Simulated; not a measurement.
# MgH18C2S2N2O12 (MgH10C2S2N2O8 with H2O): loss of molecules, part 2 of 3

Aim: for MgH18C2S2N2O12 (MgH10C2S2N2O8 with H2O), find what it costs to lose its H2O.

DFT PBE+D3(BJ), scalar-relativistic, plane waves, PAW. Earlier steps stand in the parts before.

## Step 4: Changed: occupations.method cold, occupations.width 0.2, chi_scale 0.1, scf.algorithm direct_min

The input, input.yaml:

```yaml
crystal:
  lattice:
    - [6.7923556429, 0.0050057355, 0.0362485214]
    - [1.2875976344, 6.9373202614, 0.0438799775]
    - [2.2257104691, 1.5424277961, 6.7040978557]
  atoms:
    - { symbol: Mg, position: [0.0, 0.5, 0.0] }
    - { symbol: H, position: [0.7445546475, 0.1195679214, 0.125355013] }
    - { symbol: H, position: [0.2554453525, 0.8804320786, 0.874644987] }
    - { symbol: H, position: [0.5859282231, 0.9396353151, 0.1912488967] }
    - { symbol: H, position: [0.4140717769, 0.0603646849, 0.8087511033] }
    - { symbol: H, position: [0.7981477668, 0.9000904485, 0.2814608129] }
    - { symbol: H, position: [0.2018522332, 0.0999095515, 0.7185391871] }
    - { symbol: H, position: [0.4307480522, 0.1979581354, 0.3686909662] }
    - { symbol: H, position: [0.5692519478, 0.8020418646, 0.6313090338] }
    - { symbol: H, position: [0.6502216047, 0.1532620238, 0.4644077624] }
    - { symbol: H, position: [0.3497783953, 0.8467379762, 0.5355922376] }
    - { symbol: H, position: [0.9471481612, 0.746113177, 0.6505538478] }
    - { symbol: H, position: [0.8307724819, 0.8723064607, 0.8111072825] }
    - { symbol: H, position: [0.5926983306, 0.5525513894, 0.2508050165] }
    - { symbol: H, position: [0.7494813367, 0.5298280771, 0.3734885929] }
    - { symbol: C, position: [0.549143681, 0.0836059489, 0.4165380537] }
    - { symbol: C, position: [0.450856319, 0.9163940511, 0.5834619463] }
    - { symbol: S, position: [0.2009153414, 0.7235046349, 0.2522141784] }
    - { symbol: S, position: [0.7990846586, 0.2764953651, 0.7477858216] }
    - { symbol: "N", position: [0.6784513085, 0.0041593498, 0.2419376393] }
    - { symbol: "N", position: [0.3215486915, 0.9958406502, 0.7580623607] }
    - { symbol: O, position: [0.9165794697, 0.7453263922, 0.7938666355] }
    - { symbol: O, position: [0.7414710837, 0.5619967775, 0.2342542105] }
    - { symbol: O, position: [0.3250160022, 0.5507823438, 0.3489522387] }
    - { symbol: O, position: [0.6749839978, 0.4492176562, 0.6510477613] }
    - { symbol: O, position: [0.9941830338, 0.7628516424, 0.3958340349] }
    - { symbol: O, position: [0.0058169662, 0.2371483576, 0.6041659651] }
    - { symbol: O, position: [0.317336611, 0.9024659709, 0.1819185741] }
    - { symbol: O, position: [0.682663389, 0.0975340291, 0.8180814259] }
    - { symbol: O, position: [0.1665863462, 0.6838094465, 0.0704599396] }
    - { symbol: O, position: [0.8334136538, 0.3161905535, 0.9295400604] }
basis:
  ecutwfc: 420
kpoints:
  mp_grid: { grid: [4, 4, 4] }
hamiltonian:
  xc: pbe
  dispersion: d3bj
scf:
  occupations: { method: cold, width: 0.2 }
  initial_density: { chi_scale: 0.1 }
  algorithm: direct_min
output:
  forces: true
  eigenvalues: true
  stress: true
```

Launch:

```bash
dft run input.yaml --threads 8 --pin off --max-ram 16384MiB --backend cpu --events-out ev --progress --plain --runs-dir out
```

Output:

```text
Warning: RAYON_NUM_THREADS=8 ignored (pool sized by the plan → 8); use --threads N
Engine: dft, aarch64-unknown-linux-gnu
Pseudopotentials: kind: paw
Pseudopotential: Mg, paw, valence charge 10, recommended cutoff 420 eV (normal), Mg.paw
Pseudopotential: H, paw, valence charge 1, recommended cutoff 420 eV (normal), H.paw
Pseudopotential: C, paw, valence charge 4, recommended cutoff 420 eV (normal), C.paw
Pseudopotential: S, paw, valence charge 6, recommended cutoff 420 eV (normal), S.paw
Pseudopotential: N, paw, valence charge 5, recommended cutoff 420 eV (normal), N.paw
Pseudopotential: O, paw, valence charge 6, recommended cutoff 420 eV (normal), O.paw
Functional definition: PBE
  parameter kappa = 0.804
  parameter beta = 0.06672455060314922
  exchange = pbe_x(kappa = kappa, mu = beta*pi^2/3)
  correlation = pbe_c(beta = beta)
Crystal: 31 atoms, lattice volume = 314.912 Å³
Basis set: ecut = 420 eV, 6145 PW (Γ), exchange–correlation on 96×96×100 points (8 copies of the dense FFT grid, shifted against one another)
Bands: 88, of which v1, the nominal top of the filled ones, is band 57 counted from 1 (56 counted from 0)
Symmetry: 1 space group operations
Space group: P1 (ITA 1), of the structure as read, at distance tolerance 6.8e-5 Å
k-points: 36 of 64 (time reversal used)
Non-local potential: Mg, projectors of the file, l = 0: 3, l = 1: 2, l = 2: 1
Non-local potential: H, projectors of the file, l = 0: 2, l = 1: 1
Non-local potential: C, projectors of the file, l = 0: 2, l = 1: 2, l = 2: 1
Non-local potential: S, projectors of the file, l = 0: 2, l = 1: 2, l = 2: 2
Non-local potential: N, projectors of the file, l = 0: 2, l = 1: 2, l = 2: 1
Non-local potential: O, projectors of the file, l = 0: 2, l = 1: 2, l = 2: 1
PAW form: soft (Blöchl's): semilocal exchange-correlation on the pseudo side does not see the compensation charge
PAW one-centre angular grid: Mg, 110 points (default); XC on 64 Gauss nodes
PAW one-centre angular grid: H, 110 points (default); XC on 64 Gauss nodes
PAW one-centre angular grid: C, 110 points (default); XC on 64 Gauss nodes
PAW one-centre angular grid: S, 110 points (default); XC on 64 Gauss nodes
PAW one-centre angular grid: N, 110 points (default); XC on 64 Gauss nodes
PAW one-centre angular grid: O, 110 points (default); XC on 64 Gauss nodes
Initial density: superposition of atomic densities (chi_scale 0.1, normalization cell), built separately for each of the 2 bonded fragments (scf.initial_density.interfragment_charge_transfer: auto; true builds it for the cell as a whole; a typed value also counts as a typed key of the start: scf.initial_density.chi_scale says what that changes, if anything)
Initial wavefunctions: pseudopotential atomic-orbital guess
Functional: x = pbe(κ = 0.804, μ = 0.2195149727645171), c = pbe(β = 0.06672455060314922)
iter 1 solved again at ethr=3.57e-2 eV; its pass at ethr=1.00e-1 eV (dr2=4.07e1 eV) is discarded
SCF iter   1: F=—  HF=-10912.334524 eV  |F-HF|=—  |Δ(HF+E_count)|=         —  Δρ=1.21e-1  dr2=4.05e1  ethr=3.57e-2  ⟨swp⟩=2.0  Hψ=17843  notcnv=0
preconditioner: auto → Resta (q_TF=auto, 2.303 Å⁻¹)  ε∞=2.5  [insulator: Δε(μ)=3.816 eV  Ē_g=17.889 eV  σ=0.200 eV  W_gap=1.00  n_scr=62 (ndim 8)  ℏωp=21.5 eV  f_vac=0.117  D(μ)=0.00/eV (n_scr^D=0)  ε∞_Penn≈2.5]
SCF iter   2: F=—  HF=-10902.298922 eV  |F-HF|=—  |Δ(HF+E_count)|=    1.00e1  Δρ=5.56e-2  dr2=6.31e0  ethr=3.55e-2  ⟨swp⟩=5.3  Hψ=9764  notcnv=0  defer=3
iter 3 solved again at ethr=3.62e-4 eV; its pass at ethr=5.53e-3 eV (dr2=4.13e-1 eV) is discarded
SCF iter   3: F=—  HF=-10900.325363 eV  |F-HF|=—  |Δ(HF+E_count)|=    1.97e0  Δρ=1.08e-2  dr2=4.15e-1  ethr=3.62e-4  ⟨swp⟩=2.1  Hψ=13454  notcnv=0  defer=2
SCF iter   4: F=—  HF=-10900.189177 eV  |F-HF|=—  |Δ(HF+E_count)|=   1.36e-1  Δρ=2.50e-3  dr2=1.85e-2  ethr=3.62e-4  ⟨swp⟩=4.4  Hψ=6561  notcnv=0  defer=4
SCF iter   5: F=—  HF=-10900.183973 eV  |F-HF|=—  |Δ(HF+E_count)|=   5.20e-3  Δρ=4.75e-4  dr2=6.36e-4  ethr=1.63e-5  ⟨swp⟩=2.2  Hψ=5254  notcnv=0
SCF iter   6: F=—  HF=-10900.183856 eV  |F-HF|=—  |Δ(HF+E_count)|=   1.17e-4  Δρ=8.02e-5  dr2=1.15e-5  ethr=5.58e-7  ⟨swp⟩=3.0  Hψ=6143  notcnv=0
SCF iter   7: F=—  HF=-10900.183855 eV  |F-HF|=—  |Δ(HF+E_count)|=   1.51e-6  Δρ=1.08e-5  dr2=2.17e-7  ethr=1.01e-8  ⟨swp⟩=4.0  Hψ=6416  notcnv=0
SCF iter   8: F=—  HF=-10900.183855 eV  |F-HF|=—  |Δ(HF+E_count)|=   4.40e-8  Δρ=1.35e-6  dr2=3.81e-9  ethr=1.90e-10  ⟨swp⟩=3.0  Hψ=6802  notcnv=0
Mixer restart at iter 8: flushing history
iteration 9: the input's own smearing fills from here on; a Gaussian of 0.2 eV has filled iterations ahead of it
SCF iter   9: F=—  HF=-10900.183855 eV  |F-HF|=—  |Δ(HF+E_count)|=         —  Δρ=2.14e-7  dr2=9.16e-11  ethr=3.34e-12  ⟨swp⟩=3.0  Hψ=6815  notcnv=0
SCF iter  10: F=-10900.183855 eV  HF=-10900.183855 eV  |F-HF|=1.09e-11  |Δ(HF+E_count)|=  2.18e-11  S|Δr|=    0.00e0  Δρ=5.67e-8  dr2=1.21e-11  ethr=2.39e-12 (applied; sched 1.00e-12)  ⟨swp⟩=2.0  Hψ=5220  notcnv=0
SCF 1 converged in 10 iterations: F = -10900.183855 eV  dr2 = 1.21e-11
  Residual-converged pass: ⟨swp⟩=2.0  Hψ=3294  notcnv=0  max |occ|·‖R‖ = 6.6e-6 eV (tolerance 6.7e-6 eV)  dr2=1.25e-11  dr2_onsite=5.44e-13  max |Δocc| = 3.6e-40
SCF converged after 10 iterations
Stability not checked: this state was not tested for a lower state beside it, because cold or Methfessel-Paxton smearing, or corrected tetrahedra, fill the levels in a way that the test cannot read (fill_not_monotonic; see scf.lower_state_search)
Free energy (F): -10900.183855 eV
Harris-Foulkes:  -10900.183855 eV  (|F-HF|=1.09e-11)
Internal energy: -10900.183855 eV  (E = F + TS)
E sigma→0 (E₀):  -10900.183855 eV
Fermi energy:    2.891141 eV
Step filling:    the computed levels leave a gap of 3.5757 eV = 17.9 smearing widths at the electron count; against every level under it full and every level over it empty, smearing changes F+E_penalty+E_count by -2.60e-37 meV and its σ→0 estimate by -6.38e-35 meV
--- Per-component energies (eV) ---
  E_band       = -1128.783900
  E_kinetic    = 2716.041431
  E_local      = -9560.463114  (includes V_loc(G=0)·N_el)
  E_nonlocal   = 796.466812
  E_hartree    = 3487.491307
  E_xc         = -1304.062145
  E_vxc        = -1589.454340  (∫ρ·V_xc dr)
  E_paw        = -3542.078107  (= ΣΔE_a)
  E_vpaw       = -466.364751  (= ΣTr[D̂ρ^β])
  E_aug_tail   = 0.007510  (compensation charges beyond the density's cutoff)
  E_ewald      = -3491.377089
  E_disp       = -2.210460  (pairwise vdW)
  E_smearing   = 0.000000  (= −TS)
  E_closure    = -0.000000  (closes the sum)
  Σ components = -10900.183855   (vs F -10900.183855, Δ=0.00e0)
--- Forces (eV/Å), atoms counted from 1 ---
  atom   1  Mg    -1.34648729     1.56043961     0.16312973
  atom   2  H     -0.14236608    -0.11718658     0.05258953
  atom   3  H      0.07768250     0.11753713    -0.01971461
  atom   4  H     -0.14288912    -0.00255991    -0.03380217
  atom   5  H      0.15673967    -0.10930413     0.06599682
  atom   6  H      0.07570667    -0.04903267     0.05634019
  atom   7  H     -0.30302502     0.02202028    -0.22384355
  atom   8  H     -0.03402500     0.00789160     0.05071961
  atom   9  H     -0.01643478    -0.03395359     0.01796417
  atom  10  H      0.02440020     0.02346748     0.04991537
  atom  11  H     -0.01646968    -0.00733990    -0.04327403
  atom  12  H     -0.03285479    -0.07958663    -0.25518026
  atom  13  H     -0.00300438     0.27145266     0.09655661
  atom  14  H     -0.38454220    -0.02438898     0.07208980
  atom  15  H      0.08941450    -0.01189844     0.33516753
  atom  16  C     -0.06169707     0.04215477    -0.01297013
  atom  17  C      0.03447333    -0.01638563    -0.05321237
  atom  18  S      1.83677721     0.63616801     1.24589768
  atom  19  S     -0.39847183     0.00519488    -2.58881284
  atom  20  N      0.05257502     0.00512088    -0.01250893
  atom  21  N      0.06983330     0.09970323     0.07901081
  atom  22  O      0.41490586    -0.64121290     0.09500276
  atom  23  O      0.59248713    -0.45923203    -0.35031535
  atom  24  O     -0.20629307     0.04477914    -0.34580627
  atom  25  O      0.18841652    -0.29997065     0.47571736
  atom  26  O     -0.31083612    -0.01360294    -0.10417186
  atom  27  O     -0.06450009    -0.00369037     0.56145910
  atom  28  O     -0.49530286    -0.28526022    -0.11921804
  atom  29  O     -0.04908268    -0.20109352     0.39847715
  atom  30  O     -0.98756815    -1.16316380    -1.01777454
  atom  31  O      1.38243558     0.68293038     1.36457300
  max |Σ_I F_I| component: 2.85e-6 eV/Å
--- Stress (GPa, compression-positive) ---
       -2.041882       0.101565      -0.064525
        0.101565      -1.794103       0.237920
       -0.064525       0.237919       0.346669
  P = ⅓ Tr σ = -1.1631 GPa (-11.631 kbar)
--- Band table (eV; the first three rows and the last of 36) ---
  k-point 0: bands = ["-74.2638", "-41.0507", "-41.0348", "-40.9535", "-21.7353", "-21.6988", "-18.6913", "-18.5846", "-17.9794", "-17.9436", "-17.6958", "-17.4780", "-17.4247", "-17.2235", "-17.1374", "-17.0861", "-11.9875", "-9.2635", "-7.9281", "-7.8001", "-7.3994", "-7.0971", "-6.8724", "-6.7442", "-6.5293", "-6.3744", "-5.6392", "-5.2470", "-4.9107", "-4.8206", "-4.7622", "-4.5211", "-4.3881", "-4.2748", "-3.9280", "-3.6741", "-3.6134", "-2.8813", "-2.3124", "-2.1224", "-1.8670", "-1.8412", "-1.6018", "-1.4509", "-1.3304", "-1.3188", "-1.2380", "-1.1350", "-0.9912", "-0.9510", "-0.7552", "0.1840", "0.3584", "0.5106", "0.5424", "0.7071", "0.8720", "4.5270", "7.0810", "7.3223", "8.3550", "8.5323", "8.6435", "8.8600", "9.0735", "9.0927", "9.2466", "9.5500", "9.5920", "9.7434", "10.0141", "10.0923", "10.3101", "10.4338", "10.5808", "10.7531", "10.8893", "10.9933", "11.1663", "11.4067", "11.5930", "11.7527", "11.9613", "12.0676", "12.1867", "12.2477", "12.6324", "12.7921"]
  k-point 1: bands = ["-74.2638", "-41.0507", "-41.0348", "-40.9535", "-21.7310", "-21.7021", "-18.7017", "-18.5895", "-17.9942", "-17.9370", "-17.6472", "-17.4819", "-17.4193", "-17.2540", "-17.1435", "-17.0761", "-11.9831", "-9.2661", "-7.9521", "-7.8574", "-7.3958", "-7.0292", "-6.8590", "-6.7238", "-6.4926", "-6.3834", "-5.6325", "-5.2943", "-4.9532", "-4.8192", "-4.6777", "-4.6029", "-4.3483", "-4.2882", "-4.0130", "-3.7340", "-3.5122", "-2.7570", "-2.3582", "-2.0671", "-1.9302", "-1.8294", "-1.7257", "-1.4269", "-1.3556", "-1.3253", "-1.2368", "-1.1065", "-0.9988", "-0.9399", "-0.7570", "0.2409", "0.3665", "0.5087", "0.5413", "0.6935", "0.8812", "4.6195", "6.9533", "7.4165", "8.2036", "8.4579", "8.6261", "8.8088", "9.0352", "9.3248", "9.3786", "9.4445", "9.6624", "9.7741", "9.9908", "10.1685", "10.2278", "10.4454", "10.5743", "10.6668", "10.9209", "10.9995", "11.1281", "11.3809", "11.5930", "11.6545", "11.9429", "12.0945", "12.2325", "12.5608", "12.7056", "12.8632"]
  k-point 2: bands = ["-74.2638", "-41.0507", "-41.0348", "-40.9535", "-21.7254", "-21.7067", "-18.7114", "-18.5953", "-18.0013", "-17.9372", "-17.5815", "-17.4889", "-17.4271", "-17.2876", "-17.1480", "-17.0662", "-11.9786", "-9.2691", "-7.9694", "-7.9157", "-7.3971", "-6.9353", "-6.8516", "-6.6938", "-6.4931", "-6.3874", "-5.6454", "-5.3181", "-4.9363", "-4.8251", "-4.7135", "-4.5093", "-4.4528", "-4.3023", "-4.0697", "-3.7389", "-3.4328", "-2.6878", "-2.3270", "-2.0225", "-1.9852", "-1.9197", "-1.7231", "-1.4959", "-1.3707", "-1.3139", "-1.2333", "-1.0899", "-0.9889", "-0.9573", "-0.7389", "0.3186", "0.3548", "0.4903", "0.5530", "0.6826", "0.8893", "4.7187", "6.8411", "7.4617", "8.1587", "8.4177", "8.4838", "8.8888", "9.0450", "9.2547", "9.3691", "9.6605", "9.7394", "9.7775", "9.9354", "10.1719", "10.2945", "10.4343", "10.4932", "10.6431", "10.6979", "11.1071", "11.2442", "11.4353", "11.5814", "11.8392", "11.8788", "12.1753", "12.2078", "12.5201", "12.5806", "12.7573"]
  k-point 35: bands = ["-74.2638", "-41.0507", "-41.0348", "-40.9535", "-21.7232", "-21.7031", "-18.7283", "-18.6169", "-17.9867", "-17.9091", "-17.6647", "-17.5732", "-17.3590", "-17.2422", "-17.1617", "-16.9924", "-11.9819", "-9.2503", "-8.1312", "-8.0454", "-7.2175", "-6.9929", "-6.8119", "-6.6990", "-6.5245", "-6.1726", "-5.3338", "-5.3163", "-5.2176", "-4.9411", "-4.7350", "-4.6129", "-4.3216", "-4.1265", "-4.0163", "-3.7328", "-3.5489", "-2.9446", "-2.2871", "-2.1922", "-1.9272", "-1.7939", "-1.6028", "-1.4561", "-1.4075", "-1.3530", "-1.2820", "-1.1951", "-1.1019", "-0.8738", "-0.7160", "0.3204", "0.3709", "0.5076", "0.5198", "0.7444", "0.9467", "4.9831", "7.4826", "7.6755", "7.7800", "7.8639", "8.4523", "8.8113", "8.9055", "9.0409", "9.3443", "9.4528", "9.5642", "9.7238", "9.9059", "10.1404", "10.1854", "10.3638", "10.4061", "10.6520", "10.9614", "11.1360", "11.3264", "11.5978", "11.7411", "11.9235", "12.0428", "12.2408", "12.3821", "12.4438", "12.6510", "12.8336"]
```

Run time: 83 s. Hardware: 8 threads of Arm Neoverse V1, shared host; peak memory 2.8 GiB.

| run | ending | energy change | pressure (GPa) | gap (eV) | force (eV/Å) | cycles | time |
| --- | --- | --- | --- | --- | --- | --- | --- |
| step 3 | converged | 0 | -1.2 | 3.58 | 2.62 | 9 | 22 s |
| variant | converged | 0.0 meV/atom (σ→0) | -1.2 | 3.58 | 2.62 | 10 | 83 s |

The changed input (smearing, start and solver) leaves the energy the same to the digits printed.

## Step 5: Quick check of gap, pressure and forces

The input, input.yaml:

```yaml
crystal:
  lattice:
    - [6.7923556429, 0.0050057355, 0.0362485214]
    - [1.2875976344, 6.9373202614, 0.0438799775]
    - [2.2257104691, 1.5424277961, 6.7040978557]
  atoms:
    - { symbol: Mg, position: [0.0, 0.5, 0.0] }
    - { symbol: H, position: [0.7445546475, 0.1195679214, 0.125355013] }
    - { symbol: H, position: [0.2554453525, 0.8804320786, 0.874644987] }
    - { symbol: H, position: [0.5859282231, 0.9396353151, 0.1912488967] }
    - { symbol: H, position: [0.4140717769, 0.0603646849, 0.8087511033] }
    - { symbol: H, position: [0.7981477668, 0.9000904485, 0.2814608129] }
    - { symbol: H, position: [0.2018522332, 0.0999095515, 0.7185391871] }
    - { symbol: H, position: [0.4307480522, 0.1979581354, 0.3686909662] }
    - { symbol: H, position: [0.5692519478, 0.8020418646, 0.6313090338] }
    - { symbol: H, position: [0.6502216047, 0.1532620238, 0.4644077624] }
    - { symbol: H, position: [0.3497783953, 0.8467379762, 0.5355922376] }
    - { symbol: H, position: [0.9471481612, 0.746113177, 0.6505538478] }
    - { symbol: H, position: [0.8307724819, 0.8723064607, 0.8111072825] }
    - { symbol: H, position: [0.5926983306, 0.5525513894, 0.2508050165] }
    - { symbol: H, position: [0.7494813367, 0.5298280771, 0.3734885929] }
    - { symbol: C, position: [0.549143681, 0.0836059489, 0.4165380537] }
    - { symbol: C, position: [0.450856319, 0.9163940511, 0.5834619463] }
    - { symbol: S, position: [0.2009153414, 0.7235046349, 0.2522141784] }
    - { symbol: S, position: [0.7990846586, 0.2764953651, 0.7477858216] }
    - { symbol: "N", position: [0.6784513085, 0.0041593498, 0.2419376393] }
    - { symbol: "N", position: [0.3215486915, 0.9958406502, 0.7580623607] }
    - { symbol: O, position: [0.9165794697, 0.7453263922, 0.7938666355] }
    - { symbol: O, position: [0.7414710837, 0.5619967775, 0.2342542105] }
    - { symbol: O, position: [0.3250160022, 0.5507823438, 0.3489522387] }
    - { symbol: O, position: [0.6749839978, 0.4492176562, 0.6510477613] }
    - { symbol: O, position: [0.9941830338, 0.7628516424, 0.3958340349] }
    - { symbol: O, position: [0.0058169662, 0.2371483576, 0.6041659651] }
    - { symbol: O, position: [0.317336611, 0.9024659709, 0.1819185741] }
    - { symbol: O, position: [0.682663389, 0.0975340291, 0.8180814259] }
    - { symbol: O, position: [0.1665863462, 0.6838094465, 0.0704599396] }
    - { symbol: O, position: [0.8334136538, 0.3161905535, 0.9295400604] }
basis:
  ecutwfc: 420
kpoints:
  mp_grid: { grid: [4, 4, 4] }
hamiltonian:
  xc: pbe
  dispersion: d3bj
scf:
  occupations: { method: gaussian, width: 0.1 }
output:
  forces: true
  stress: true
  eigenvalues: true
```

Launch:

```bash
dft run input.yaml --threads 8 --pin off --max-ram 16384MiB --backend cpu --events-out ev --progress --plain --runs-dir out
```

Output (excerpt; [...] marks lines left out):

```text
Warning: RAYON_NUM_THREADS=8 ignored (pool sized by the plan → 8); use --threads N
[...]
[... 5 set-up lines as earlier in the session ...]
[...]
  atom   5  H      0.15675518    -0.10927974     0.06600991
  atom   6  H      0.07572711    -0.04904788     0.05634677
  atom   7  H     -0.30302775     0.02204121    -0.22384502
  atom   8  H     -0.03403163     0.00789424     0.05071644
[...]
--- Stress (GPa, compression-positive) ---
       -2.041799       0.101476      -0.064526
        0.101476      -1.794037       0.237889
       -0.064526       0.237888       0.346725
  P = ⅓ Tr σ = -1.1630 GPa (-11.630 kbar)
--- Band table (eV; the first three rows and the last of 36) ---
[...]
```

It took 13 s on 8 threads of Arm Neoverse V1, shared host; peak memory 1.8 GiB.

Read-out: pressure -1.2 GPa, largest force 2.62 eV/Å, gap on this mesh 3.58 eV.

## Step 6: Full relaxation

input.yaml, as its differences from that of step 5:

```diff
@@ -45,3 +45,3 @@
 scf:
-  occupations: { method: gaussian, width: 0.1 }
+  occupations: { method: gaussian, width: 0.02 }
 output:
@@ -50 +50,6 @@
   eigenvalues: true
+relax:
+  adjacent_minimum: "off"
+  f_tol: 0.04
+  max_steps: 70
+  cell: { stress_tol: 0.2 }
```

Launch:

```bash
dft run input.yaml --threads 8 --pin off --max-ram 16384MiB --backend cpu --events-out ev --progress --plain --runs-dir out
```

Output (excerpt; [...] marks lines left out):

```text
Warning: RAYON_NUM_THREADS=8 ignored (pool sized by the plan → 8); use --threads N
[...]
[... 5 set-up lines as earlier in the session ...]
[...]
relax step   9: F+E_penalty+E_count = -10901.13325124 eV  Δ(F+E_penalty+E_count) = +7.355e-5 eV  max|allowed force component| = 3.008e-2 eV/Å  Δτ_max = 0.0393 Å  P = -0.050 GPa  Ω = 313.145 Å³  energy of the carried Pulay correction = -2.665e-3 eV  (8 SCF iters, dr2 threshold 1.01e-7 eV, accepted)
[...]
SCF iter   3: F=—  HF=-10901.136119 eV  |F-HF|=—  |Δ(HF+E_count)|=   3.00e-4  Δρ=7.26e-6  dr2=9.24e-8  ethr=2.90e-10  ⟨swp⟩=2.7  Hψ=5158  notcnv=0
```

(Continued in part 3 of 3.)
